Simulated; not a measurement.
# C₂H₅AlO: single points with varied inputs

How do the results and run time of C₂H₅AlO respond when the settings are drawn wide?

Program: an electronic-structure code, Gaussian basis. Level of theory: the settings change from run to run. These are calculated values, not measurements.

## (1) The relaxed structure

The structure was relaxed beforehand with PBE0-D4 in a triple-zeta def2 set.

SMILES `C=[C](O)[AlH2]`, 9 atoms, charge 0, spin multiplicity 1.

Atoms are counted from 1 here; the program's logs count them from 0.

Bond lengths: C1–C2 1.339 Å, C1–H5 1.087 Å, C1–H6 1.083 Å, C2–O3 1.369 Å, C2–Al4 1.950 Å, O3–H7 0.960 Å, Al4–H8 1.591 Å, Al4–H9 1.582 Å. Angles: C2–C1–H5 122.3°, C2–C1–H6 119.9°, H5–C1–H6 117.8°, C1–C2–O3 118.2°, C1–C2–Al4 117.1°, O3–C2–Al4 124.8°, C2–O3–H7 109.6°, C2–Al4–H8 118.1°, C2–Al4–H9 118.8°, H8–Al4–H9 123.1°.

## (2) B3LYP/6-31G

This run has finite nuclei, a point charge of 1.00 e beside it, D3(BJ) with three-body dispersion, relativity set to scalar.

in.yaml

```yaml
crystal:
  periodic: [false, false, false]
  atoms:
    - {symbol: C, position_ang: [-0.311457, 1.267485, -0.665257]}
    - {symbol: C, position_ang: [0.321022, 0.132455, -0.340721]}
    - {symbol: O, position_ang: [1.474846, -0.178260, -1.009503]}
    - {symbol: Al, position_ang: [-0.481071, -0.960203, 1.061406]}
    - {symbol: H, position_ang: [0.060000, 1.940265, -1.434394]}
    - {symbol: H, position_ang: [-1.226355, 1.541265, -0.154519]}
    - {symbol: H, position_ang: [1.822439, -1.010455, -0.681936]}
    - {symbol: H, position_ang: [0.249458, -2.314614, 1.466728]}
    - {symbol: H, position_ang: [-1.820381, -0.464236, 1.741095]}
basis:
  gaussian: {orbitals: 6-31G, nuclear_model: gaussian, point_charges: [{charge: 1.00, position_ang: [4.460, -0.253, -0.600]}]}
hamiltonian: {xc: {name: B3LYP}, dispersion: d3bjatm, pseudopotentials: {relativity: scalar}}
output: {forces: true}
```

Started as:

```
$ dft run in.yaml --threads 2 --pin off --events-out ev --progress --plain --max-ram 4352MiB
```

The program printed, cut to the lines that bear on the results:

```text
Functional definition: B3LYP
  name "B3LYP"
  cite "Stephens, Devlin, Chabalowski & Frisch, J. Phys. Chem. 98, 11623 (1994) doi:10.1021/j100096a001"
  cite "Becke, Phys. Rev. A 38, 3098 (1988) doi:10.1103/PhysRevA.38.3098"
  cite "Lee, Yang & Parr, Phys. Rev. B 37, 785 (1988) doi:10.1103/PhysRevB.37.785"
  cite "Vosko, Wilk & Nusair, Can. J. Phys. 58, 1200 (1980) doi:10.1139/p80-159"
[...]
627 factors; integrals over basis functions are off by at most 2.4e-4 eV
[...]
mean field -10809.49942164 eV, -397.2417768032 hartree, gradient 2.1e-5 eV, S^2 0.000000; 0 other end points of the search recorded, 0 dependent functions left out
[...]
reference -10809.49966130 eV, -397.2417856106 hartree; 19, 19 occupied and 31, 31 virtual orbitals, 627 factors
Total energy: -10809.78108666 eV, -397.2521278018 hartree
Relativity: scalar
Atom 0 at    -0.311457     1.267485    -0.665257 Å, force    -0.095373     0.409594    -0.147384 eV/Å
Atom 1 at     0.321022     0.132455    -0.340721 Å, force    -1.626822     0.409817     1.014469 eV/Å
Atom 2 at     1.474846    -0.178260    -1.009503 Å, force     2.343952     0.155402    -0.974560 eV/Å
Atom 3 at    -0.481071    -0.960203     1.061406 Å, force    -0.415081    -0.256797     0.292911 eV/Å
Atom 4 at     0.060000     1.940265    -1.434394 Å, force    -0.054033     0.017819    -0.042866 eV/Å
Atom 5 at    -1.226355     1.541265    -0.154519 Å, force    -0.030676     0.097873    -0.049835 eV/Å
Atom 6 at     1.822439    -1.010455    -0.681936 Å, force    -0.170775    -1.041775     0.081079 eV/Å
Atom 7 at     0.249458    -2.314614     1.466728 Å, force     0.259683    -0.114025    -0.026375 eV/Å
Atom 8 at    -1.820381    -0.464236     1.741095 Å, force    -0.048097     0.098724    -0.010983 eV/Å
Dipole moment:    -0.347649    -0.097522     0.247281 e Å
```

Run time: 1.2 s. Hardware: 2 threads of Arm Neoverse V2, shared host.

Largest force 2.543 eV/Å, dipole 2.10 D.

## (3) PBE0-DH/def2-TZVPP

Set apart from the defaults: a grid of angular degree 11, high accuracy.

Changes to in.yaml since step 2:

```diff
@@ -13,4 +13,5 @@
 basis:
-  gaussian: {orbitals: 6-31G, nuclear_model: gaussian, point_charges: [{charge: 1.00, position_ang: [4.460, -0.253, -0.600]}]}
-hamiltonian: {xc: {name: B3LYP}, dispersion: d3bjatm, pseudopotentials: {relativity: scalar}}
+  gaussian: {orbitals: def2-TZVPP, final_grid: {core_spheres: 5, valence_spheres: 4, degree: 11}}
+hamiltonian: {xc: {name: PBE0-DH}}
+accuracy: high
 output: {forces: true}
```

Same command.

The program printed, cut to the lines that bear on the results:

```text
Functional definition: PBE0-DH
  name "PBE0-DH"
  cite "Brémond & Adamo, J. Chem. Phys. 135, 024106 (2011) doi:10.1063/1.3604569"
  cite "Perdew, Burke & Ernzerhof, Phys. Rev. Lett. 77, 3865 (1996) doi:10.1103/PhysRevLett.77.3865"
[...]
3589 factors; integrals over basis functions are off by at most 1.3e-8 eV
[...]
mean field -10788.75182625 eV, -396.4793167362 hartree, gradient 3.5e-8 eV, S^2 0.000000; 0 other end points of the search recorded, 0 dependent functions left out
8 core orbitals not correlated: weight in the atoms' cores, before any rotation towards them, 1.000 or more for the frozen orbitals, at most 0.000 for the correlated occupied ones
reference -10788.75182837 eV, -396.4793168141 hartree; 11, 11 occupied and 186, 186 virtual orbitals, 3589 factors
second order -21.49568347 eV of doubles, -0.00000000 eV of singles
[...]
Total energy: -10791.43878881 eV, -396.5780607888 hartree
Atom 0 at    -0.311457     1.267485    -0.665257 Å, force     0.004222     0.063083    -0.048766 eV/Å
Atom 1 at     0.321022     0.132455    -0.340721 Å, force     0.004470     0.094373    -0.070826 eV/Å
Atom 2 at     1.474846    -0.178260    -1.009503 Å, force    -0.026938    -0.220425     0.178476 eV/Å
Atom 3 at    -0.481071    -0.960203     1.061406 Å, force    -0.028705    -0.033029     0.045907 eV/Å
Atom 4 at     0.060000     1.940265    -1.434394 Å, force    -0.009486    -0.170268     0.129608 eV/Å
Atom 5 at    -1.226355     1.541265    -0.154519 Å, force     0.118216    -0.072443    -0.039503 eV/Å
Atom 6 at     1.822439    -1.010455    -0.681936 Å, force    -0.102712     0.271850    -0.115379 eV/Å
Atom 7 at     0.249458    -2.314614     1.466728 Å, force    -0.034882     0.095487    -0.041391 eV/Å
Atom 8 at    -1.820381    -0.464236     1.741095 Å, force     0.075815    -0.028628    -0.038125 eV/Å
Dipole moment:    -0.003562    -0.179551     0.131343 e Å
```

Run time: 32 s. Hardware: 2 threads of Arm Neoverse V2, shared host; peak memory 1.1 GiB.

Largest force 0.313 eV/Å, dipole 1.07 D.

## (4) B2GP-PLYP/6-31G*

Set apart from the defaults: a grid of angular degree 11.

Changes to in.yaml since step 3:

```diff
@@ -13,5 +13,4 @@
 basis:
-  gaussian: {orbitals: def2-TZVPP, final_grid: {core_spheres: 5, valence_spheres: 4, degree: 11}}
-hamiltonian: {xc: {name: PBE0-DH}}
-accuracy: high
+  gaussian: {orbitals: "6-31G*", final_grid: {core_spheres: 5, valence_spheres: 4, degree: 11}}
+hamiltonian: {xc: {name: B2GP-PLYP}}
 output: {forces: true}
```

Same command.

The program printed, cut to the lines that bear on the results:

```text
Functional definition: B2GP-PLYP
  name "B2GP-PLYP"
  cite "Karton, Tarnopolsky, Lamère, Schatz & Martin, J. Phys. Chem. A 112, 12868 (2008) doi:10.1021/jp801805p"
  cite "Becke, Phys. Rev. A 38, 3098 (1988) doi:10.1103/PhysRevA.38.3098"
  cite "Lee, Yang & Parr, Phys. Rev. B 37, 785 (1988) doi:10.1103/PhysRevB.37.785"
[...]
738 factors; integrals over basis functions are off by at most 8.1e-4 eV
[...]
mean field -10781.76775460 eV, -396.2226568370 hartree, gradient 1.8e-6 eV, S^2 0.000000; 0 other end points of the search recorded, 0 dependent functions left out
8 core orbitals not correlated: weight in the atoms' cores, before any rotation towards them, 1.000 or more for the frozen orbitals, at most 0.000 for the correlated occupied ones
reference -10781.76788830 eV, -396.2226617503 hartree; 11, 11 occupied and 55, 55 virtual orbitals, 738 factors
second order -15.29925724 eV of doubles, -0.00000000 eV of singles
[...]
Total energy: -10787.27562091 eV, -396.4250671903 hartree
Atom 0 at    -0.311457     1.267485    -0.665257 Å, force    -0.257767     0.485216    -0.148893 eV/Å
Atom 1 at     0.321022     0.132455    -0.340721 Å, force    -0.093849    -0.403025     0.361476 eV/Å
Atom 2 at     1.474846    -0.178260    -1.009503 Å, force     0.251603     0.270676    -0.388434 eV/Å
Atom 3 at    -0.481071    -0.960203     1.061406 Å, force    -0.062034    -0.068193     0.096890 eV/Å
Atom 4 at     0.060000     1.940265    -1.434394 Å, force     0.005611    -0.076956     0.051122 eV/Å
Atom 5 at    -1.226355     1.541265    -0.154519 Å, force     0.023760     0.054223    -0.057256 eV/Å
Atom 6 at     1.822439    -1.010455    -0.681936 Å, force     0.125828    -0.272063     0.097675 eV/Å
Atom 7 at     0.249458    -2.314614     1.466728 Å, force    -0.001039     0.013782    -0.009090 eV/Å
Atom 8 at    -1.820381    -0.464236     1.741095 Å, force     0.007887    -0.003659    -0.003492 eV/Å
Dipole moment:    -0.015482    -0.174160     0.136686 e Å
```

It took 1.4 s on 2 threads of Arm Neoverse V2, shared host.

Largest force 0.569 eV/Å, dipole 1.07 D.

## (5) wPBEh/STO-3G

Set apart from the defaults: coordinates scaled by 1.12, relativity set to none.

in.yaml

```yaml
crystal:
  periodic: [false, false, false]
  atoms:
    - {symbol: C, position_ang: [-0.348832, 1.419583, -0.745088]}
    - {symbol: C, position_ang: [0.359544, 0.148349, -0.381608]}
    - {symbol: O, position_ang: [1.651828, -0.199651, -1.130643]}
    - {symbol: Al, position_ang: [-0.538800, -1.075428, 1.188775]}
    - {symbol: H, position_ang: [0.067200, 2.173097, -1.606522]}
    - {symbol: H, position_ang: [-1.373518, 1.726217, -0.173062]}
    - {symbol: H, position_ang: [2.041132, -1.131709, -0.763768]}
    - {symbol: H, position_ang: [0.279393, -2.592368, 1.642736]}
    - {symbol: H, position_ang: [-2.038827, -0.519945, 1.950027]}
basis:
  gaussian: {orbitals: STO-3G}
hamiltonian: {xc: {name: wPBEh}, pseudopotentials: {relativity: none}}
output: {forces: true}
```

Same command.

The program printed, cut to the lines that bear on the results:

```text
Functional definition: wPBEh
  name "wPBEh"
  cite "Heyd, Scuseria & Ernzerhof, J. Chem. Phys. 118, 8207 (2003) doi:10.1063/1.1564060"
  cite "Krukau, Vydrov, Izmaylov & Scuseria, J. Chem. Phys. 125, 224106 (2006) doi:10.1063/1.2404663"
  cite "Heyd & Scuseria, J. Chem. Phys. 120, 7274 (2004) doi:10.1063/1.1668634"
  cite "Ernzerhof & Perdew, J. Chem. Phys. 109, 3313 (1998) doi:10.1063/1.476928"
  cite "Perdew, Burke & Ernzerhof, Phys. Rev. Lett. 77, 3865 (1996) doi:10.1103/PhysRevLett.77.3865"
  parent pbe
[...]
370 factors; integrals over basis functions are off by at most 5.4e-5 eV
68 factors; integrals over basis functions are off by at most 2.1e-7 eV
[...]
mean field -10654.14343041 eV, -391.5325494296 hartree, gradient 8.2e-6 eV, S^2 0.000000; 0 other end points of the search recorded, 0 dependent functions left out
[...]
reference -10654.14345325 eV, -391.5325502691 hartree; 19, 19 occupied and 10, 10 virtual orbitals, 370 factors
Total energy: -10654.14345325 eV, -391.5325502691 hartree
Atom 0 at    -0.348832     1.419583    -0.745088 Å, force     2.023621    -2.739651     0.398752 eV/Å
Atom 1 at     0.359544     0.148349    -0.381608 Å, force    -1.817825     2.163940    -0.146582 eV/Å
Atom 2 at     1.651828    -0.199651    -1.130643 Å, force    -2.056429     0.020777     1.573536 eV/Å
Atom 3 at    -0.538800    -1.075428     1.188775 Å, force     0.128411    -0.144411     0.004307 eV/Å
Atom 4 at     0.067200     2.173097    -1.606522 Å, force    -1.349424    -2.282730     2.678867 eV/Å
Atom 5 at    -1.373518     1.726217    -0.173062 Å, force     3.172837    -0.985571    -1.745483 eV/Å
Atom 6 at     2.041132    -1.131709    -0.763768 Å, force    -1.584349     1.831487    -0.087944 eV/Å
Atom 7 at     0.279393    -2.592368     1.642736 Å, force    -1.779339     3.321639    -1.003506 eV/Å
Atom 8 at    -2.038827    -0.519945     1.950027 Å, force     3.262498    -1.185480    -1.671946 eV/Å
Dipole moment:    -0.061817    -0.336431     0.288708 e Å
```

It took 0.7 s on 2 threads of Arm Neoverse V2, shared host.

Largest force 3.900 eV/Å, dipole 2.15 D.

## (6) SVWN5/STO-3G

Options: the search for lower states set to off.

in.yaml

```yaml
crystal:
  periodic: [false, false, false]
  atoms:
    - {symbol: C, position_ang: [-0.311457, 1.267485, -0.665257]}
    - {symbol: C, position_ang: [0.321022, 0.132455, -0.340721]}
    - {symbol: O, position_ang: [1.474846, -0.178260, -1.009503]}
    - {symbol: Al, position_ang: [-0.481071, -0.960203, 1.061406]}
    - {symbol: H, position_ang: [0.060000, 1.940265, -1.434394]}
    - {symbol: H, position_ang: [-1.226355, 1.541265, -0.154519]}
    - {symbol: H, position_ang: [1.822439, -1.010455, -0.681936]}
    - {symbol: H, position_ang: [0.249458, -2.314614, 1.466728]}
    - {symbol: H, position_ang: [-1.820381, -0.464236, 1.741095]}
basis:
  gaussian: {orbitals: STO-3G}
hamiltonian: {xc: {name: SVWN5}}
scf: {lower_state_search: off}
```

The command is unchanged.

The program printed, cut to the lines that bear on the results:

```text
Functional definition: SVWN5
  name "SVWN5"
  cite "Dirac, Proc. Camb. Phil. Soc. 26, 376 (1930) doi:10.1017/S0305004100016108"
  cite "Slater, Phys. Rev. 81, 385 (1951) doi:10.1103/PhysRev.81.385"
  cite "Vosko, Wilk & Nusair, Can. J. Phys. 58, 1200 (1980) doi:10.1139/p80-159"
[...]
372 factors; integrals over basis functions are off by at most 4.4e-5 eV
[...]
mean field -10599.05611145 eV, -389.5081277975 hartree, gradient 7.9e-6 eV, S^2 0.000000; 0 other end points of the search recorded, 0 dependent functions left out
reference -10599.05613221 eV, -389.5081285605 hartree; 19, 19 occupied and 10, 10 virtual orbitals, 372 factors
Total energy: -10599.05613221 eV, -389.5081285605 hartree
Checks for a lower state left out: stability, starts, cluster_reference, orbital_swaps, neighbouring_geometries, increment
```

Run time: 0.25 s. Hardware: 2 threads of Arm Neoverse V2, shared host.

(Continued in part 2 of 2.)
